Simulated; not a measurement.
# SnSe2: from a guess to a relaxed structure, part 2 of 3

The task: take a trial cell of SnSe2 to zero force and stress.

DFT PBE+D3(BJ), scalar-relativistic, plane waves, PAW. The steps go on from the part before.

### Step 3. Coarse relaxation

The input, input.yaml:

```yaml
crystal:
  lattice:
    - [4.04507386, 0.0, 0.0]
    - [-2.02253693, 3.50313712, 0.0]
    - [0.0, 0.0, 25.0]
  atoms:
    - { symbol: Sn, position: [0.0, 0.0, 0.33794884] }
    - { symbol: Sn, position: [0.33333333, 0.66666667, 0.61079378] }
    - { symbol: Se, position: [0.0, 0.0, 0.437] }
    - { symbol: Se, position: [0.66666667, 0.33333333, 0.29015506] }
    - { symbol: Se, position: [0.33333333, 0.66666667, 0.70984494] }
    - { symbol: Se, position: [0.66666667, 0.33333333, 0.563] }
  periodic: [true, true, false]
basis:
  ecutwfc: 420
kpoints:
  mp_grid: { grid: [6, 6, 1] }
hamiltonian:
  xc: pbe
  dispersion: d3bj
scf:
  occupations: { method: gaussian, width: 0.1 }
  lower_state_search: "off"
output:
  forces: true
  stress: true
  eigenvalues: true
relax:
  adjacent_minimum: "off"
  f_tol: 0.04
  max_steps: 70
  cell: { stress_2d_tol: 0.16 }
```

Started as:

```bash
$ dft run input.yaml --threads 1 --pin off --max-ram 2560MiB --backend cpu --events-out ev --progress --plain --runs-dir out
```

Output:

```text
Warning: crystal.periodic: the lattice vector that does not repeat stood 0.000° off the slab's normal, 25.000 Å along it as the deck builds it. The run solves the slab on a vector along the normal, 44.784 Å long, with every atom where it was (on the deck's vector they left 14.51 Å outside them, and the widest stretch free of ions among them is 3.15 Å). A fractional position that the run reports is one of the run's cell, which starts as this one, and not of the deck's: it goes into a deck with that cell's vectors. The slab on that cell runs as it stands in a deck that lists each atom with its symbol and moment, types crystal.periodic and leaves out crystal.checkpoint, crystal.saddle_side, crystal.structure_sha256, crystal.space_group, crystal.setting, crystal.reduce_to_primitive, crystal.supercell, crystal.defects and each atom's wyckoff. Where those keys changed the vectors of the plane, lay the indices of each lattice_plane and lattice_line anew on these rows. Along the normal they count this vector already. An outside_sphere can name other atoms there (type this run's as sites). In the order of the run's atom list the slab is: crystal.lattice: [[4.04507386, 0.0, 0.0], [-2.02253693, 3.50313712, 0.0], [0.0, -0.0, 44.784493999999995]]; position: [0.0, 0.0, 0.1886528180936911]; position: [0.33333333, 0.66666667, 0.3409627559931793]; position: [0.0, 0.0, 0.24394604078813537]; position: [0.6666666700000001, 0.33333333, 0.1619729476010157]; position: [0.33333333, 0.66666667, 0.3962559786876235]; position: [0.6666666700000001, 0.33333333, 0.3142828855005039];
Warning: the atoms were moved onto the symmetric positions of the space group found under crystal.symmetry.tolerance 1.0e-5 (fractional; no operation is sought that the atoms, as they stand in a round, miss by more than twice it, and no atom is moved by as much as it), and the run uses the moved positions. Before a round's move an operation carried an atom to 4.05e-8 Å from where it should land, the largest such distance. Atom 1 (counting from 0) moved farthest, by 2.34e-8 Å; the longest move in fractions of the cell, of whichever atom, is 4.7e-4 of the tolerance, in 1 round. To run the atoms as typed, lower crystal.symmetry.tolerance until the operations that they miss are no longer found, or set crystal.symmetry.detect: false (a key that needs symmetry detection or time reversal refuses this as the deck is read). The cell that the run holds for the slab and the positions used, fractions of it, in the order of the run's atom list, to be typed as slab_cell_height_set says: crystal.lattice: [[4.045074089240177, 0.0, 0.0], [-2.0225370446200883, 3.5031369214721946, 0.0], [0.0, 0.0, 44.784493999999995]]; position: [0.0, 0.0, 0.1886528180936911]; position: [0.33333333333333337, 0.6666666666666666, 0.3409627559931793]; position: [0.0, 0.0, 0.24394604078813537]; position: [0.6666666666666667, 0.33333333333333337, 0.1619729476010157]; position: [0.33333333333333337, 0.6666666666666666, 0.3962559786876235]; position: [0.6666666666666667, 0.33333333333333337, 0.3142828855005039]; The lattice was moved too: crystal.lattice misses the space group found at crystal.symmetry.tolerance 1.0e-5 in a digit that the deck types, which is why this is a warning: making the lattice exact moves one of its numbers by a whole unit of that number's last typed decimal, or more. The operation that it misses by the most changes a squared length by the fraction 1.96e-7. The run uses the lattice that is a stretch of the typed one, with no rotation, onto the one that keeps every operation to a double's rounding (on a very oblique basis the stretch itself rounds by more); the deck's lattice vector that moved farthest moved by 2.29e-7 Å. To run the lattice as typed, set crystal.symmetry.tolerance under 1.96e-7, the least fraction by which an operation that the lattice misses changes a squared length (the same key also sets how far an atom may lie from its image, so lowering it can lose operations that the atoms keep only within it), or set crystal.symmetry.detect: false, as for the atoms. crystal.lattice made exact, in Å and degrees: [[4.045074089240177, 0.0, 0.0], [-2.0225370446200883, 3.5031369214721946, 0.0], [0.0, 0.0, 44.784493999999995]]. It is of the cell that the run set for the slab: pasted over the deck's crystal.lattice together with the atoms' positions on it (this notice's atoms.positions_frac where the atoms moved, else slab_cell_height_set's deck.positions_frac) it runs the same cell (given as lengths and angles, that cell in the form's own orientation, a rigid turn of the misfit's size from the one run here, for which a checkpoint.post_process_only pass over this run's state can be refused: where this run relaxes nothing, give such a pass this deck's own crystal.lattice, as typed; behind a relaxation, as crystal.lattice, the state's own cell, identity.cell in its checkpoint.json), and a matrix so pasted ends this notice, except on a very skew basis of the lattice, where the rounding of the pasted numbers themselves can read as a misfit: the cell is then moved again, and that move is told again. The lattice as run is in this notice's lattice.as_run_ang field (Run.prep()["deck_notices"] in Python, the deck_notice line of an events file, deck_notices of dft run --dry-run=json, or deck_notices in record.json in the deck's checkpoint.write directory).
Warning: RAYON_NUM_THREADS=1 ignored (pool sized by the plan → 1); use --threads N
crystal.periodic: the lattice vector that does not repeat stood 0.000° off the slab's normal, 25.000 Å along it as the deck builds it. The run solves the slab on a vector along the normal, 44.784 Å long, with every atom where it was (on the deck's vector they left 14.51 Å outside them, and the widest stretch free of ions among them is 3.15 Å). A fractional position that the run reports is one of the run's cell, which starts as this one, and not of the deck's: it goes into a deck with that cell's vectors. The slab on that cell runs as it stands in a deck that lists each atom with its symbol and moment, types crystal.periodic and leaves out crystal.checkpoint, crystal.saddle_side, crystal.structure_sha256, crystal.space_group, crystal.setting, crystal.reduce_to_primitive, crystal.supercell, crystal.defects and each atom's wyckoff. Where those keys changed the vectors of the plane, lay the indices of each lattice_plane and lattice_line anew on these rows. Along the normal they count this vector already. An outside_sphere can name other atoms there (type this run's as sites). In the order of the run's atom list the slab is: crystal.lattice: [[4.04507386, 0.0, 0.0], [-2.02253693, 3.50313712, 0.0], [0.0, -0.0, 44.784493999999995]]; position: [0.0, 0.0, 0.1886528180936911]; position: [0.33333333, 0.66666667, 0.3409627559931793]; position: [0.0, 0.0, 0.24394604078813537]; position: [0.6666666700000001, 0.33333333, 0.1619729476010157]; position: [0.33333333, 0.66666667, 0.3962559786876235]; position: [0.6666666700000001, 0.33333333, 0.3142828855005039];
Engine: dft, aarch64-unknown-linux-gnu
Pseudopotentials: kind: paw
Pseudopotential: Sn, paw, valence charge 14, recommended cutoff 420 eV (normal), Sn.paw
Pseudopotential: Se, paw, valence charge 16, recommended cutoff 420 eV (normal), Se.paw
Functional definition: PBE
  parameter kappa = 0.804
  parameter beta = 0.06672455060314922
  exchange = pbe_x(kappa = kappa, mu = beta*pi^2/3)
  correlation = pbe_c(beta = beta)
Crystal: 6 atoms, lattice volume = 634.616 Å³
Basis set: ecut = 420 eV, 12413 PW (Γ), exchange–correlation on 60×60×600 points (8 copies of the dense FFT grid, shifted against one another)
Bands: 56, of which v1, the nominal top of the filled ones, is band 46 counted from 1 (45 counted from 0)
Symmetry: 6 space group operations
Space group: P3m1 (ITA 156), of the structure as read, at distance tolerance 8.6e-5 Å
k-points: 7 of 36 (time reversal used)
Non-local potential: Sn, projectors of the file, l = 0: 2, l = 1: 2, l = 2: 2, l = 3: 2
Non-local potential: Se, projectors of the file, l = 0: 2, l = 1: 2, l = 2: 3, l = 3: 1
PAW form: soft (Blöchl's): semilocal exchange-correlation on the pseudo side does not see the compensation charge
PAW one-centre angular grid: Sn, 590 points (default); XC on 64 Gauss nodes
PAW one-centre angular grid: Se, 590 points (default); XC on 64 Gauss nodes
Initial density: superposition of atomic densities (neutral atoms: chi_scale 0, normalization atom), corrected by the library's trained network
Initial wavefunctions: pseudopotential atomic-orbital guess
Functional: x = pbe(κ = 0.804, μ = 0.2195149727645171), c = pbe(β = 0.06672455060314922)
SCF iter   1: F=—  HF=-33925.756643 eV  |F-HF|=—  |Δ(HF+E_count)|=         —  Δρ=5.59e-3  dr2=6.90e0  ethr=1.77e-3  ⟨swp⟩=13.3  Hψ=2133  notcnv=0  defer=4
preconditioner: auto → LDOS  [insulator: Δε(μ)=0.168 eV  Ē_g=9.107 eV  σ=0.100 eV  W_gap=0.73  n_scr=94 (ndim 8)  ℏωp=8.3 eV  f_vac=0.691  D(μ)=4.48/eV (n_scr^D=16)  ε∞_Penn≈1.8  β→1.0]
SCF iter   2: F=—  HF=-33926.000665 eV  |F-HF|=—  |Δ(HF+E_count)|=   2.44e-1  Δρ=1.27e-2  dr2=3.27e1  ethr=1.77e-3  ⟨swp⟩=3.3  Hψ=531  notcnv=0  defer=17  recentre
SCF iter   3: F=—  HF=-33925.668971 eV  |F-HF|=—  |Δ(HF+E_count)|=   3.32e-1  Δρ=3.12e-3  dr2=1.90e0  ethr=1.77e-3  ⟨swp⟩=2.6  Hψ=457  notcnv=0  defer=17
SCF iter   4: F=—  HF=-33925.649957 eV  |F-HF|=—  |Δ(HF+E_count)|=   1.90e-2  Δρ=5.31e-4  dr2=1.40e-2  ethr=1.77e-3  ⟨swp⟩=1.6  Hψ=518  notcnv=0  defer=11
SCF iter   5: F=—  HF=-33925.647107 eV  |F-HF|=—  |Δ(HF+E_count)|=   2.85e-3  Δρ=3.39e-4  dr2=1.15e-2  ethr=1.53e-5  ⟨swp⟩=2.0  Hψ=520  notcnv=0  defer=16
SCF iter   6: F=—  HF=-33925.647105 eV  |F-HF|=—  |Δ(HF+E_count)|=   1.24e-6  Δρ=1.47e-4  dr2=1.24e-3  ethr=1.25e-5  ⟨swp⟩=1.1  Hψ=372  notcnv=0  defer=16
SCF iter   7: F=—  HF=-33925.647088 eV  |F-HF|=—  |Δ(HF+E_count)|=   1.74e-5  Δρ=5.23e-5  dr2=5.83e-5  ethr=1.34e-6  ⟨swp⟩=2.0  Hψ=468  notcnv=0  defer=16
SCF iter   8: F=—  HF=-33925.647068 eV  |F-HF|=—  |Δ(HF+E_count)|=   2.04e-5  Δρ=3.47e-5  dr2=7.05e-5  ethr=6.33e-8  ⟨swp⟩=2.4  Hψ=573  notcnv=0  defer=16
SCF iter   9: F=—  HF=-33925.647066 eV  |F-HF|=—  |Δ(HF+E_count)|=   1.47e-6  Δρ=1.67e-5  dr2=3.97e-5  ethr=6.33e-8  ⟨swp⟩=1.4  Hψ=376  notcnv=0  defer=16
SCF iter  10: F=—  HF=-33925.647066 eV  |F-HF|=—  |Δ(HF+E_count)|=   6.51e-8  Δρ=3.97e-6  dr2=6.52e-7  ethr=4.32e-8  ⟨swp⟩=1.7  Hψ=399  notcnv=0  defer=16
SCF iter  11: F=-33925.647066 eV  HF=-33925.647066 eV  |F-HF|=3.47e-9  |Δ(HF+E_count)|=   3.50e-8  Δρ=1.71e-6  dr2=4.87e-8  ethr=1.09e-10  ⟨swp⟩=18.7  Hψ=2304  notcnv=0
SCF 1 converged in 11 iterations: F = -33925.647066 eV  dr2 = 4.87e-8
relax step   1: F+E_penalty+E_count = -33925.64706632 eV  Δ(F+E_penalty+E_count) = +0.000e0 eV  max|allowed force component| = 1.937e0 eV/Å  Δτ_max = 0.0000 Å  P = +3.226 N/m  Ω = 634.616 Å³  fix = [c, alpha, beta]  reactions: c +0.000 N/m  (11 SCF iters, dr2 threshold 1.00e-7 eV, accepted)
[... from here on, the SCF cycles and remarks between the steps are left out ...]
relax step   2: F+E_penalty+E_count = -33926.02391559 eV  Δ(F+E_penalty+E_count) = -3.768e-1 eV  max|allowed force component| = 6.833e-1 eV/Å  Δτ_max = 0.1946 Å  P = -1.852 N/m  Ω = 636.144 Å³  energy of the carried Pulay correction = -6.987e-5 eV  fix = [c, alpha, beta]  reactions: c -0.000 N/m  (9 SCF iters, dr2 threshold 6.00e-7 eV, accepted)
relax step   3: F+E_penalty+E_count = -33926.15116005 eV  Δ(F+E_penalty+E_count) = -1.272e-1 eV  max|allowed force component| = 2.019e-1 eV/Å  Δτ_max = 0.1918 Å  P = -0.774 N/m  Ω = 629.210 Å³  energy of the carried Pulay correction = +2.486e-4 eV  fix = [c, alpha, beta]  reactions: c -0.000 N/m  (10 SCF iters, dr2 threshold 6.00e-7 eV, accepted)
relax step   4: F+E_penalty+E_count = -33926.23775895 eV  Δ(F+E_penalty+E_count) = -8.660e-2 eV  max|allowed force component| = 3.223e-1 eV/Å  Δτ_max = 0.1951 Å  P = +0.015 N/m  Ω = 619.877 Å³  energy of the carried Pulay correction = +6.827e-4 eV  fix = [c, alpha, beta]  reactions: c +0.000 N/m  (10 SCF iters, dr2 threshold 6.00e-7 eV, accepted)
relax step   5: F+E_penalty+E_count = -33926.23914121 eV  Δ(F+E_penalty+E_count) = -1.382e-3 eV  max|allowed force component| = 1.577e-1 eV/Å  Δτ_max = 0.0925 Å  P = +0.529 N/m  Ω = 620.311 Å³  energy of the carried Pulay correction = +6.624e-4 eV  fix = [c, alpha, beta]  reactions: c +0.000 N/m  (9 SCF iters, dr2 threshold 6.00e-7 eV, accepted)
relax step   6: F+E_penalty+E_count = -33926.24507903 eV  Δ(F+E_penalty+E_count) = -5.938e-3 eV  max|allowed force component| = 1.713e-1 eV/Å  Δτ_max = 0.0695 Å  P = -0.021 N/m  Ω = 622.710 Å³  energy of the carried Pulay correction = +5.502e-4 eV  fix = [c, alpha, beta]  reactions: c -0.000 N/m  (7 SCF iters, dr2 threshold 6.00e-7 eV, accepted)
relax step   7: F+E_penalty+E_count = -33926.24749057 eV  Δ(F+E_penalty+E_count) = -2.412e-3 eV  max|allowed force component| = 1.296e-2 eV/Å  Δτ_max = 0.0169 Å  P = +0.058 N/m  Ω = 622.525 Å³  energy of the carried Pulay correction = +5.589e-4 eV  fix = [c, alpha, beta]  reactions: c +0.000 N/m  (7 SCF iters, dr2 threshold 6.00e-7 eV, accepted)
relax step   8: F+E_penalty+E_count = -33926.24700149 eV  Δ(F+E_penalty+E_count) = +4.891e-4 eV  max|allowed force component| = 1.283e-2 eV/Å  Δτ_max = 0.0000 Å  P = +0.053 N/m  Ω = 622.525 Å³  fix = [c, alpha, beta]  reactions: c +0.000 N/m  stress off target by 5.31e-2 N/m on what of the cell is left free  SCF on the basis re-selected at this cell (its energy is not comparable with the rows above)  (6 SCF iters)
basis re-selected at this cell: Δ(F+E_penalty+E_count) = +4.891e-4 eV, ΔP = -0.005 N/m vs the last step (what re-selecting the basis moved, of the pressure what is left beyond the Pulay correction that the steps carried, after the strain that the cell walked since its last selection, with what the two solves' SCF thresholds leave and, on support functions, any second-order correction that the steps lacked; it is no measure of the basis error at this ecutwfc). The dense FFT grid was sized anew with the basis: this SCF ran on 27×27×300 points, the steps before it on 30×30×300, so part of this shift can come from that change (see relax.cell in the input reference). This SCF's stress stands 5.31e-2 N/m from its target on what of the cell is left free (relax.cell.stress_2d_tol is 1.60e-1 N/m) and its largest allowed force component is 1.28e-2 eV/Å (relax.f_tol is 4.00e-2 eV/Å): within both
SCF converged after 6 iterations
Free energy (F): -33926.247001 eV
Harris-Foulkes:  -33926.247001 eV  (|F-HF|=7.86e-10)
Internal energy: -33926.229071 eV  (E = F + TS)
E sigma→0 (E₀):  -33926.238036 eV
Entropy (-TS):   -0.017930 eV (-2.988 meV/atom)
Fermi energy:    -4.835866 eV
--- Per-component energies (eV) ---
  E_band       = -2987.415887
  E_kinetic    = 842.280921
  E_local      = -410698.387408  (includes V_loc(G=0)·N_el)
  E_nonlocal   = -2444.403103
  E_hartree    = 204867.102248
  E_xc         = -1177.769773
  E_vxc        = -579.197840  (∫ρ·V_xc dr)
  E_paw        = -15922.029909  (= ΣΔE_a)
  E_vpaw       = 158.089481  (= ΣTr[D̂ρ^β])
  E_aug_tail   = -0.002396  (compensation charges beyond the density's cutoff)
  E_ewald      = 190608.603513
  E_disp       = -1.623165  (pairwise vdW)
  E_smearing   = -0.017930  (= −TS)
  E_closure    = -0.000000  (closes the sum)
  Σ components = -33926.247001   (vs F -33926.247001, Δ=0.00e0)
--- Forces (eV/Å), atoms counted from 1 ---
  atom   1  Sn     0.00000000     0.00000000     0.00488213
  atom   2  Sn     0.00000000     0.00000000     0.00747972
  atom   3  Se     0.00000000     0.00000000    -0.01282448
  atom   4  Se     0.00000000    -0.00000000     0.00589542
  atom   5  Se     0.00000000     0.00000000    -0.01186649
  atom   6  Se     0.00000000     0.00000000     0.00644004
  max |Σ_I F_I| component: 6.34e-6 eV/Å
--- 2D stress c σ (N/m, compression-positive) ---
        0.053144       0.000000       0.000000
        0.000000       0.053144      -0.000000
        0.000000      -0.000000       0.000000
  P = ½ c Tr σ = 0.0531 N/m
--- Band table (eV; the first three rows and the last of 7) ---
  k-point 0: bands = ["-53.4151", "-53.4151", "-53.4023", "-53.4023", "-53.3904", "-53.3904", "-53.3866", "-53.3849", "-53.3849", "-53.3735", "-52.1527", "-52.0755", "-52.0755", "-51.8885", "-51.8728", "-51.8728", "-51.8270", "-51.8270", "-51.6731", "-51.6731", "-27.2229", "-27.2154", "-27.2154", "-27.1434", "-27.1434", "-26.8587", "-26.8503", "-26.8503", "-26.7719", "-26.7719", "-19.4679", "-19.3318", "-17.3838", "-17.0041", "-12.3182", "-11.5066", "-8.2878", "-7.3419", "-7.3419", "-7.2586", "-7.2586", "-7.0970", "-5.5938", "-5.1894", "-5.1894", "-4.6721", "-4.6721", "-4.4515", "-2.0322 (-2.0322°)", "-2.0322 (-2.0322°)", "-1.8702 (-1.8702°)", "-1.5280 (-1.5280°)", "-1.4113 (-1.4113°)", "-1.4113 (-1.4113°)", "-0.9460", "-0.0611"]
[... 3 lines left out ...]
  ° read free of the cell's end (the report's vacuum.weakly_bound_levels)
--- Relaxed structure (7 steps of the walk, 7 accepted, 1 SCFs on fresh bases) ---
  F+E_penalty+E_count = -33926.24700149 eV   max|allowed force component| = 1.283e-2 eV/Å   (the final SCF, on the basis selected at the relaxed cell)
  cell:  # Å, volume = 622.5253 Å³
    - [4.006354324582118, -2.8658382820963112e-18, -4.038793136950648e-128]
    - [-2.003177162291059, 3.4696046216497605, 6.544572657396633e-128]
    - [-4.4714955281074454e-127, 5.785035696465806e-127, 44.784493999999995]
  atoms:
    - { symbol: Sn, position: [2.6280467157429665e-34, 2.5411727794096015e-33, 0.20002150392174334] }
    - { symbol: Sn, position: [0.3333333333333334, 0.6666666666666667, 0.33423425191799183] }
    - { symbol: Se, position: [-2.076153943181333e-34, 1.4416268652419855e-33, 0.25455882316397693] }
    - { symbol: Se, position: [0.666666666666667, 0.3333333333333334, 0.16765124007497978] }
    - { symbol: Se, position: [0.3333333333333334, 0.6666666666666667, 0.3880528452321964] }
    - { symbol: Se, position: [0.666666666666667, 0.3333333333333334, 0.3015547623532604] }
```

It took 7.6 min on 1 thread of Arm Neoverse N1, shared host; peak memory 0.75 GiB.

Step by step:

| step | energy from step 1 (eV/cell) | largest force component (eV/Å) | area (Å²) |
| --- | --- | --- | --- |
| 1 | 0.0000 | 1.9370 | 14.170 |
| 2 | -0.3769 | 0.6833 | 14.205 |
| 3 | -0.5041 | 0.2019 | 14.050 |
| 4 | -0.5907 | 0.3223 | 13.841 |
| 5 | -0.5921 | 0.1577 | 13.851 |
| 6 | -0.5980 | 0.1713 | 13.905 |
| 7 | -0.6004 | 0.0130 | 13.900 |
| 8 | -0.5999 | 0.0128 | 13.900 |

Step 1 is the start. The plane-wave basis is chosen anew at step 8, where the geometry repeats and the energy can jump. The program itself set the box along c to 44.8 Å, to cut off the images.

|  | before | after |
| --- | --- | --- |
| a (Å) | 4.045 | 4.006 |
| b (Å) | 4.045 | 4.006 |
| γ (°) | 120.0 | 120.0 |
| area (Å²/atom) | 2.36 | 2.32 |
| thickness between outermost nuclei (Å) | 10.49 | 9.87 |
| shortest distance (Å) | 2.476 | 2.410 |
| layer group | p3m1 (No. 69) | p3m1 (No. 69) |

(Continued in part 3 of 3.)
